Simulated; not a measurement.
A run of the program is set up as follows.

input.yaml

```yaml
crystal:
  lattice:
    - [0.0, 2.31, 2.31]
    - [2.31, 0.0, 2.31]
    - [2.31, 2.31, 0.0]
  atoms:
    - { symbol: Hf, position: [0.5, 0.5, 0.5] }
    - { symbol: B, position: [0.0, 0.0, 0.0] }
hamiltonian:
  xc: pbe
  pseudopotentials: { kind: paw }
kpoints:
  mp_grid: { grid: [10, 10, 10] }
  band_path:
    path:
      - [[0.0, 0.0, 0.0], [0.5, 0.0, 0.5], [0.5, 0.25, 0.75], [0.375, 0.375, 0.75], [0.0, 0.0, 0.0], [0.5, 0.5, 0.5], [0.625, 0.25, 0.625], [0.5, 0.25, 0.75], [0.5, 0.5, 0.5], [0.375, 0.375, 0.75]]
      - [[0.625, 0.25, 0.625], [0.5, 0.0, 0.5]]
    npoints: 14
scf:
  occupations: { method: fermi_dirac, width: 0.05 }
  n_extra_bands: 6
output:
  forces: true
  stress: true
  eigenvalues: true
  fatbands: false
```

Potentials or basis: built-in PAW.

Run with:

```console
$ dft run input.yaml --threads 2 --pin off --max-ram 5632MiB --backend cpu --events-out ev --progress --plain --runs-dir out
```

Question: Estimate the pressure.

Answer: 29.6 GPa.

Question: Estimate the band gap on the k mesh.

Answer: None (metal or under the smearing width).

Levels at the corners of the path, in eV from the Fermi level:
| point | band 11 | band 12 | band 13 | band 14 | band 15 | band 16 | band 17 | band 18 | band 19 | band 20 |
| --- | --- | --- | --- | --- | --- | --- | --- | --- | --- | --- |
| Γ | -9.76 | -9.56 | 2.18 | 2.18 | 2.18 | 4.04 | 4.04 | 4.04 | 4.20 | 4.20 |
| X | -9.79 | -6.74 | -1.11 | -0.92 | 2.42 | 2.42 | 6.22 | 7.88 | 7.88 | 9.42 |
| W | -9.79 | -5.64 | -1.32 | -1.32 | -1.27 | 5.53 | 5.53 | 7.89 | 8.02 | 11.18 |
| K | -9.78 | -5.84 | -2.15 | -1.19 | 0.30 | 3.14 | 6.84 | 8.00 | 9.98 | 10.02 |
| Γ | -9.76 | -9.56 | 2.18 | 2.18 | 2.18 | 4.04 | 4.04 | 4.04 | 4.20 | 4.20 |
| L | -9.76 | -5.01 | -4.01 | -1.38 | -1.38 | 6.51 | 6.51 | 7.57 | 8.51 | 13.98 |
| U | -9.78 | -5.84 | -2.15 | -1.19 | 0.30 | 3.14 | 6.84 | 8.00 | 9.98 | 10.02 |
| W | -9.79 | -5.64 | -1.32 | -1.32 | -1.27 | 5.53 | 5.53 | 7.89 | 8.02 | 11.18 |
| L | -9.76 | -5.01 | -4.01 | -1.38 | -1.38 | 6.51 | 6.51 | 7.57 | 8.51 | 13.98 |
| K | -9.78 | -5.84 | -2.15 | -1.19 | 0.30 | 3.14 | 6.84 | 8.00 | 9.98 | 10.02 |
| U | -9.78 | -5.84 | -2.15 | -1.19 | 0.30 | 3.14 | 6.84 | 8.00 | 9.98 | 10.02 |
| X | -9.79 | -6.74 | -1.11 | -0.92 | 2.42 | 2.42 | 6.22 | 7.88 | 7.88 | 9.42 |

Caveat: the pressure on the cell as given is tens of GPa; spin-orbit coupling is left out, which moves the levels of the heavy elements.

The PBE band structure behind this (2 atoms in its input) needed 1.6 s of wall time on 2 threads of Arm Neoverse V2, with a peak memory of 0.3 GiB. The host was shared, and the program was a development build.
